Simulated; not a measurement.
# BeAs+ (triplet): PBE, revPBE, r2SCAN over a scan of the distance As1–Be2, cc-pVDZ

Aim: run BeAs+ (triplet) with these functionals over a scan of the distance As1–Be2, and hold them against the top wave-function level at the same points.

The runs use an electronic-structure code, Gaussian basis; cc-pVDZ, all electrons in the functionals.

Plan: PBE, revPBE, r2SCAN, at 1.722 Å; 1.867 Å; 2.126 Å; 2.331 Å; 2.654 Å; 2.972 Å; 3.468 Å; 3.844 Å; 4.563 Å; 5.804 Å; 7.401 Å.

52 further runs of the same task are left out: 25 for a known fault of the program, 2 for a mislabelled method, 20 that didn't finish, 5 set aside as unsound or not needed.

## (1) What is computed

The geometry derives from a PBE0/def2-TZVP stationary point (not a proven minimum). One bond is set to the value named and the two fragments are kept rigid. No spin-orbit coupling is included. The filled d shell of As may be among the frozen orbitals whatever the setting's name suggests; the logs give the count.

2 atoms, charge 1, spin multiplicity 3.

Atoms are counted from 1 here; the program's logs count them from 0.

Bond lengths: As1–Be2 2.126 Å.

No dispersion term is added.

The geometry shown and the zero of energy belong to the point 2.126 Å. The yardstick, FCI, and other wave-function levels (R restricted, U unrestricted, valence and pair active spaces) come from earlier runs.

## (2) PBE, 1.722 Å

in.yaml

```yaml
crystal:
  periodic: [false, false, false]
  atoms:
    - {symbol: As, position_ang: [0.000000, 0.000000, 0.000000]}
    - {symbol: Be, position_ang: [0.000000, 0.000000, 1.722000]}
basis:
  gaussian: {orbitals: cc-pVDZ}
total_charge: 1
magnetization: {spin_polarized: true, initial_magnetization: 2}
hamiltonian: {xc: {name: PBE}}
output: {orbitals: {seedname: orbitals}}
```

Run with:

```
$ dft run in.yaml --threads 1 --pin off --events-out ev --progress --plain --max-ram 2393MiB
```

The program printed, cut to the lines that bear on the results:

```text
Functional definition: PBE
  name "PBE"
  cite "Perdew, Burke & Ernzerhof, Phys. Rev. Lett. 77, 3865 (1996) doi:10.1103/PhysRevLett.77.3865"
  parent pbe
[...]
459 factors; integrals over basis functions are off by at most 1.1e-3 eV
[...]
mean field -61219.84813237 eV, -2249.7879225611 hartree, gradient 1.2e-5 eV, S^2 2.003239; 3 other end points of the search recorded, 0 dependent functions left out
reference -61219.84816379 eV, -2249.7879237160 hartree; 19, 17 occupied and 22, 24 virtual orbitals, 459 factors
Total energy: -61219.84816379 eV, -2249.7879237160 hartree
```

Wall time 1.8 s (1 thread of Arm Neoverse V2, shared host).

From the report: ⟨S²⟩ of the determinant 2.003 (pure triplet: 2.00).

## (3) PBE, 1.867 Å

Changes to in.yaml since step 2:

```diff
@@ -4,3 +4,3 @@
     - {symbol: As, position_ang: [0.000000, 0.000000, 0.000000]}
-    - {symbol: Be, position_ang: [0.000000, 0.000000, 1.722000]}
+    - {symbol: Be, position_ang: [0.000000, 0.000000, 1.867000]}
 basis:
```

Same command.

The program printed, cut to the lines that bear on the results:

```text
Functional definition: PBE
  name "PBE"
  cite "Perdew, Burke & Ernzerhof, Phys. Rev. Lett. 77, 3865 (1996) doi:10.1103/PhysRevLett.77.3865"
  parent pbe
[...]
459 factors; integrals over basis functions are off by at most 1.1e-3 eV
[...]
mean field -61220.85598072 eV, -2249.8249603049 hartree, gradient 2.3e-5 eV, S^2 2.002322; 0 other end points of the search recorded, 0 dependent functions left out
reference -61220.85601186 eV, -2249.8249614491 hartree; 19, 17 occupied and 22, 24 virtual orbitals, 459 factors
Total energy: -61220.85601186 eV, -2249.8249614491 hartree
```

Run time: 0.96 s. Hardware: 1 thread of Arm Neoverse V2, shared host.

From the report: ⟨S²⟩ of the determinant 2.002 (pure triplet: 2.00).

## (4) PBE, 2.126 Å

Changes to in.yaml since step 3:

```diff
@@ -4,3 +4,3 @@
     - {symbol: As, position_ang: [0.000000, 0.000000, 0.000000]}
-    - {symbol: Be, position_ang: [0.000000, 0.000000, 1.867000]}
+    - {symbol: Be, position_ang: [0.000000, 0.000000, 2.125500]}
 basis:
```

Launched as before.

The program printed, cut to the lines that bear on the results:

```text
Functional definition: PBE
  name "PBE"
  cite "Perdew, Burke & Ernzerhof, Phys. Rev. Lett. 77, 3865 (1996) doi:10.1103/PhysRevLett.77.3865"
  parent pbe
[...]
459 factors; integrals over basis functions are off by at most 8.2e-4 eV
[...]
mean field -61221.37124631 eV, -2249.8438959659 hartree, gradient 1.2e-5 eV, S^2 2.006815; 5 other end points of the search recorded, 0 dependent functions left out
reference -61221.37127709 eV, -2249.8438970971 hartree; 19, 17 occupied and 22, 24 virtual orbitals, 459 factors
Total energy: -61221.37127709 eV, -2249.8438970971 hartree
```

Wall time 1.8 s (1 thread of Arm Neoverse V2, shared host).

From the report: ⟨S²⟩ of the determinant 2.007 (pure triplet: 2.00).

## (5) PBE, 2.331 Å

Changes to in.yaml since step 4:

```diff
@@ -4,3 +4,3 @@
     - {symbol: As, position_ang: [0.000000, 0.000000, 0.000000]}
-    - {symbol: Be, position_ang: [0.000000, 0.000000, 2.125500]}
+    - {symbol: Be, position_ang: [0.000000, 0.000000, 2.331000]}
 basis:
```

Launched as before.

The program printed, cut to the lines that bear on the results:

```text
Functional definition: PBE
  name "PBE"
  cite "Perdew, Burke & Ernzerhof, Phys. Rev. Lett. 77, 3865 (1996) doi:10.1103/PhysRevLett.77.3865"
  parent pbe
[...]
459 factors; integrals over basis functions are off by at most 8.0e-4 eV
[...]
mean field -61221.24945606 eV, -2249.8394202568 hartree, gradient 4.3e-5 eV, S^2 2.027950; 5 other end points of the search recorded, 0 dependent functions left out
reference -61221.24948676 eV, -2249.8394213852 hartree; 19, 17 occupied and 22, 24 virtual orbitals, 459 factors
Total energy: -61221.24948676 eV, -2249.8394213852 hartree
```

It took 1.9 s on 1 thread of Arm Neoverse V2, shared host.

From the report: ⟨S²⟩ of the determinant 2.028 (pure triplet: 2.00).

From 2.126 Å: +2.8 kcal/mol.

## (6) PBE, 2.654 Å

Changes to in.yaml since step 5:

```diff
@@ -4,3 +4,3 @@
     - {symbol: As, position_ang: [0.000000, 0.000000, 0.000000]}
-    - {symbol: Be, position_ang: [0.000000, 0.000000, 2.331000]}
+    - {symbol: Be, position_ang: [0.000000, 0.000000, 2.654000]}
 basis:
```

The command is unchanged.

The program printed, cut to the lines that bear on the results:

```text
Functional definition: PBE
  name "PBE"
  cite "Perdew, Burke & Ernzerhof, Phys. Rev. Lett. 77, 3865 (1996) doi:10.1103/PhysRevLett.77.3865"
  parent pbe
[...]
459 factors; integrals over basis functions are off by at most 1.2e-3 eV
[...]
mean field -61220.79212443 eV, -2249.8226136295 hartree, gradient 8.9e-6 eV, S^2 2.104737; 5 other end points of the search recorded, 0 dependent functions left out
reference -61220.79215575 eV, -2249.8226147806 hartree; 19, 17 occupied and 22, 24 virtual orbitals, 459 factors
Total energy: -61220.79215575 eV, -2249.8226147806 hartree
```

Wall time 2 s (1 thread of Arm Neoverse V2, shared host).

From the report: ⟨S²⟩ of the determinant 2.105 (pure triplet: 2.00).

From 2.126 Å: +13.4 kcal/mol.

## (7) PBE, 2.972 Å

Changes to in.yaml since step 6:

```diff
@@ -4,3 +4,3 @@
     - {symbol: As, position_ang: [0.000000, 0.000000, 0.000000]}
-    - {symbol: Be, position_ang: [0.000000, 0.000000, 2.654000]}
+    - {symbol: Be, position_ang: [0.000000, 0.000000, 2.972000]}
 basis:
```

Launched as before.

The program printed, cut to the lines that bear on the results:

```text
Functional definition: PBE
  name "PBE"
  cite "Perdew, Burke & Ernzerhof, Phys. Rev. Lett. 77, 3865 (1996) doi:10.1103/PhysRevLett.77.3865"
  parent pbe
[...]
459 factors; integrals over basis functions are off by at most 9.3e-4 eV
[...]
mean field -61220.33685518 eV, -2249.8058827930 hartree, gradient 6.2e-5 eV, S^2 2.209216; 7 other end points of the search recorded, 0 dependent functions left out
reference -61220.33688763 eV, -2249.8058839856 hartree; 19, 17 occupied and 22, 24 virtual orbitals, 459 factors
Total energy: -61220.33688763 eV, -2249.8058839856 hartree
```

Wall time 2.6 s (1 thread of Arm Neoverse V2, shared host).

From the report: ⟨S²⟩ of the determinant 2.209 (pure triplet: 2.00).

From 2.126 Å: +23.9 kcal/mol.

## (8) PBE, 3.468 Å

Changes to in.yaml since step 7:

```diff
@@ -4,3 +4,3 @@
     - {symbol: As, position_ang: [0.000000, 0.000000, 0.000000]}
-    - {symbol: Be, position_ang: [0.000000, 0.000000, 2.972000]}
+    - {symbol: Be, position_ang: [0.000000, 0.000000, 3.468000]}
 basis:
```

The command is unchanged.

The program printed, cut to the lines that bear on the results:

```text
Functional definition: PBE
  name "PBE"
  cite "Perdew, Burke & Ernzerhof, Phys. Rev. Lett. 77, 3865 (1996) doi:10.1103/PhysRevLett.77.3865"
  parent pbe
[...]
459 factors; integrals over basis functions are off by at most 7.4e-4 eV
[...]
mean field -61219.82333157 eV, -2249.7870111487 hartree, gradient 2.8e-5 eV, S^2 2.375134; 6 other end points of the search recorded, 0 dependent functions left out
reference -61219.82336578 eV, -2249.7870124058 hartree; 19, 17 occupied and 22, 24 virtual orbitals, 459 factors
Total energy: -61219.82336578 eV, -2249.7870124058 hartree
```

Run time: 2.8 s. Hardware: 1 thread of Arm Neoverse V2, shared host.

From the report: ⟨S²⟩ of the determinant 2.375 (pure triplet: 2.00).

From 2.126 Å: +35.7 kcal/mol.

## (9) PBE, 3.844 Å

Changes to in.yaml since step 8:

```diff
@@ -4,3 +4,3 @@
     - {symbol: As, position_ang: [0.000000, 0.000000, 0.000000]}
-    - {symbol: Be, position_ang: [0.000000, 0.000000, 3.468000]}
+    - {symbol: Be, position_ang: [0.000000, 0.000000, 3.844000]}
 basis:
```

Same command.

The program printed, cut to the lines that bear on the results:

```text
Functional definition: PBE
  name "PBE"
  cite "Perdew, Burke & Ernzerhof, Phys. Rev. Lett. 77, 3865 (1996) doi:10.1103/PhysRevLett.77.3865"
  parent pbe
[...]
459 factors; integrals over basis functions are off by at most 3.1e-4 eV
[...]
mean field -61219.59390443 eV, -2249.7785798566 hartree, gradient 2.1e-6 eV, S^2 2.458604; 9 other end points of the search recorded, 0 dependent functions left out
reference -61219.59393934 eV, -2249.7785811394 hartree; 19, 17 occupied and 22, 24 virtual orbitals, 459 factors
Total energy: -61219.59393934 eV, -2249.7785811394 hartree
```

Run time: 3.9 s. Hardware: 1 thread of Arm Neoverse V2, shared host.

From the report: ⟨S²⟩ of the determinant 2.459 (pure triplet: 2.00).

From 2.126 Å: +41.0 kcal/mol.

## (10) PBE, 4.563 Å

Changes to in.yaml since step 9:

```diff
@@ -4,3 +4,3 @@
     - {symbol: As, position_ang: [0.000000, 0.000000, 0.000000]}
-    - {symbol: Be, position_ang: [0.000000, 0.000000, 3.844000]}
+    - {symbol: Be, position_ang: [0.000000, 0.000000, 4.563000]}
 basis:
```

The command is unchanged.

The program printed, cut to the lines that bear on the results:

```text
Functional definition: PBE
  name "PBE"
  cite "Perdew, Burke & Ernzerhof, Phys. Rev. Lett. 77, 3865 (1996) doi:10.1103/PhysRevLett.77.3865"
  parent pbe
[...]
459 factors; integrals over basis functions are off by at most 2.1e-4 eV
[...]
mean field -61219.40314023 eV, -2249.7715694017 hartree, gradient 4.3e-6 eV, S^2 2.531194; 6 other end points of the search recorded, 0 dependent functions left out
reference -61219.40317666 eV, -2249.7715707404 hartree; 19, 17 occupied and 22, 24 virtual orbitals, 459 factors
Total energy: -61219.40317666 eV, -2249.7715707404 hartree
```

Run time: 4.1 s. Hardware: 1 thread of Arm Neoverse V2, shared host.

From the report: ⟨S²⟩ of the determinant 2.531 (pure triplet: 2.00). The determinant is far from a pure spin state, so its energy mixes those of several spin states (harmless only where they are near-degenerate, as at dissociation).

From 2.126 Å: +45.4 kcal/mol.

## (11) PBE, 5.804 Å

Changes to in.yaml since step 10:

```diff
@@ -4,3 +4,3 @@
     - {symbol: As, position_ang: [0.000000, 0.000000, 0.000000]}
-    - {symbol: Be, position_ang: [0.000000, 0.000000, 4.563000]}
+    - {symbol: Be, position_ang: [0.000000, 0.000000, 5.804000]}
 basis:
```

The command is unchanged.

The program printed, cut to the lines that bear on the results:

```text
Functional definition: PBE
  name "PBE"
  cite "Perdew, Burke & Ernzerhof, Phys. Rev. Lett. 77, 3865 (1996) doi:10.1103/PhysRevLett.77.3865"
  parent pbe
[...]
459 factors; integrals over basis functions are off by at most 3.0e-4 eV
[...]
mean field -61219.39730188 eV, -2249.7713548462 hartree, gradient 8.0e-6 eV, S^2 2.567694; 15 other end points of the search recorded, 0 dependent functions left out
reference -61219.39734004 eV, -2249.7713562486 hartree; 19, 17 occupied and 22, 24 virtual orbitals, 459 factors
Total energy: -61219.39734004 eV, -2249.7713562486 hartree
```

Run time: 11 s. Hardware: 1 thread of Arm Neoverse V2, shared host.

From the report: ⟨S²⟩ of the determinant 2.568 (pure triplet: 2.00). The determinant is far from a pure spin state, so its energy mixes those of several spin states (harmless only where they are near-degenerate, as at dissociation).

From 2.126 Å: +45.5 kcal/mol.

## (12) PBE, 7.401 Å

Changes to in.yaml since step 11:

```diff
@@ -4,3 +4,3 @@
     - {symbol: As, position_ang: [0.000000, 0.000000, 0.000000]}
-    - {symbol: Be, position_ang: [0.000000, 0.000000, 5.804000]}
+    - {symbol: Be, position_ang: [0.000000, 0.000000, 7.401000]}
 basis:
```

Launched as before.

The program printed, cut to the lines that bear on the results:

```text
Functional definition: PBE
  name "PBE"
  cite "Perdew, Burke & Ernzerhof, Phys. Rev. Lett. 77, 3865 (1996) doi:10.1103/PhysRevLett.77.3865"
  parent pbe
[...]
459 factors; integrals over basis functions are off by at most 1.7e-4 eV
[...]
mean field -61219.50197822 eV, -2249.7752016308 hartree, gradient 7.4e-7 eV, S^2 2.570739; 15 other end points of the search recorded, 0 dependent functions left out
reference -61219.50202086 eV, -2249.7752031977 hartree; 19, 17 occupied and 22, 24 virtual orbitals, 459 factors
Total energy: -61219.50202086 eV, -2249.7752031977 hartree
```

Run time: 9 s. Hardware: 1 thread of Arm Neoverse V2, shared host.

From the report: ⟨S²⟩ of the determinant 2.571 (pure triplet: 2.00). The determinant is far from a pure spin state, so its energy mixes those of several spin states (harmless only where they are near-degenerate, as at dissociation).

From 2.126 Å: +43.1 kcal/mol.

## (13) revPBE, 1.722 Å

in.yaml

```yaml
crystal:
  periodic: [false, false, false]
  atoms:
    - {symbol: As, position_ang: [0.000000, 0.000000, 0.000000]}
    - {symbol: Be, position_ang: [0.000000, 0.000000, 1.722000]}
basis:
  gaussian: {orbitals: cc-pVDZ}
total_charge: 1
magnetization: {spin_polarized: true, initial_magnetization: 2}
hamiltonian: {xc: {name: revPBE}}
```

Same command.

The program printed, cut to the lines that bear on the results:

```text
Functional definition: revPBE
  name "revPBE"
  cite "Zhang & Yang, Phys. Rev. Lett. 80, 890 (1998) doi:10.1103/PhysRevLett.80.890"
  cite "Perdew, Burke & Ernzerhof, Phys. Rev. Lett. 77, 3865 (1996) doi:10.1103/PhysRevLett.77.3865"
[...]
459 factors; integrals over basis functions are off by at most 1.1e-3 eV
[...]
mean field -61225.06047291 eV, -2249.9794725430 hartree, gradient 8.6e-6 eV, S^2 2.003810; 3 other end points of the search recorded, 0 dependent functions left out
reference -61225.06051188 eV, -2249.9794739752 hartree; 19, 17 occupied and 22, 24 virtual orbitals, 459 factors
Total energy: -61225.06051188 eV, -2249.9794739752 hartree
```

Wall time 1.8 s (1 thread of Arm Neoverse V2, shared host).

From the report: ⟨S²⟩ of the determinant 2.004 (pure triplet: 2.00).

## (14) revPBE, 1.867 Å

Changes to in.yaml since step 13:

```diff
@@ -4,3 +4,3 @@
     - {symbol: As, position_ang: [0.000000, 0.000000, 0.000000]}
-    - {symbol: Be, position_ang: [0.000000, 0.000000, 1.722000]}
+    - {symbol: Be, position_ang: [0.000000, 0.000000, 1.867000]}
 basis:
```

The command is unchanged.

The program printed, cut to the lines that bear on the results:

```text
Functional definition: revPBE
  name "revPBE"
  cite "Zhang & Yang, Phys. Rev. Lett. 80, 890 (1998) doi:10.1103/PhysRevLett.80.890"
  cite "Perdew, Burke & Ernzerhof, Phys. Rev. Lett. 77, 3865 (1996) doi:10.1103/PhysRevLett.77.3865"
[...]
459 factors; integrals over basis functions are off by at most 1.1e-3 eV
[...]
mean field -61226.08879634 eV, -2250.0172627321 hartree, gradient 1.5e-5 eV, S^2 2.002832; 0 other end points of the search recorded, 0 dependent functions left out
reference -61226.08883499 eV, -2250.0172641522 hartree; 19, 17 occupied and 22, 24 virtual orbitals, 459 factors
Total energy: -61226.08883499 eV, -2250.0172641522 hartree
```

It took 0.93 s on 1 thread of Arm Neoverse V2, shared host.

From the report: ⟨S²⟩ of the determinant 2.003 (pure triplet: 2.00).

(Continued in part 2 of 3.)
